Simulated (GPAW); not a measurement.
## ZrB in GPAW: convergence with bands over the usual count

Input of the first run (bands over the usual count 0.72); the others differ in this setting and in those tied to it:

run.py

```python
from ase.dft.bandgap import bandgap
from ase.io import read, write
from ase.units import GPa
from gpaw import GPAW, PW

atoms = read('POSCAR')

calc = GPAW(mode=PW(800),
            xc='PBE',
            kpts={'size': (10, 10, 10), 'gamma': True},
            occupations={'name': 'fermi-dirac', 'width': 0.05},
            nbands=13,
            convergence={'density': 1e-05, 'energy': 1e-05},
            maxiter=100,
            txt='gpaw.txt')
atoms.calc = calc
energy = atoms.get_potential_energy()
forces = atoms.get_forces()
stress = atoms.get_stress()
calc.write('gs.gpw')
write('result.traj', atoms)
print(f'Energy: {energy:.6f} eV')
print('Forces (eV/A):')
print(forces.round(4))
print('Stress (GPa):', (stress / GPa).round(3))
print('Fermi level:', round(calc.get_fermi_level(), 4), 'eV')
print(f'Gap: {bandgap(calc)[0]:.4f} eV, direct: {bandgap(calc, direct=True)[0]:.4f} eV')
```

POSCAR

```
ZrB
1.0
    0.0000000000      2.3250000000      2.3250000000
    2.3250000000      0.0000000000      2.3250000000
    2.3250000000      2.3250000000      0.0000000000
Zr B
1 1
Direct
    0.0000000000      0.0000000000      0.0000000000
    0.5000000000      0.5000000000      0.5000000000
```

Potentials or basis: GPAW PAW data sets (gpaw-data 1.2.1), pw.

Run with:

```bash
$ OMP_NUM_THREADS=1 python run.py
```

Hardware: 1 thread of Arm Neoverse V2, on a shared host.

| bands over the usual count | energy less the tightest run, at zero smearing (meV/atom) | SCF cycles | CPU time (s) | peak memory (GiB) |
| --- | --- | --- | --- | --- |
| 0.72 | 0.00 | 8 | 14 | 0.17 |
| 0.8 | 0.00 | 9 | 15 | 0.17 |
| 0.9 | 0.00 | 9 | 18 | 0.17 |
| 1 | 0.00 | 9 | 19 | 0.17 |
| 1.3 | 0.00 | 9 | 23 | 0.18 |
| 1.7 | 0.00 | 9 | 29 | 0.18 |
| 2.5 | 0.00 | 9 | 43 | 0.2 |

Against the tightest run, the energy stays within 1 meV/atom from 0.72 on. The tightest run that finished is the yardstick and may itself not be fully converged.

Caveat, for the tightest run too: the pressure on the cell as given is tens of GPa.
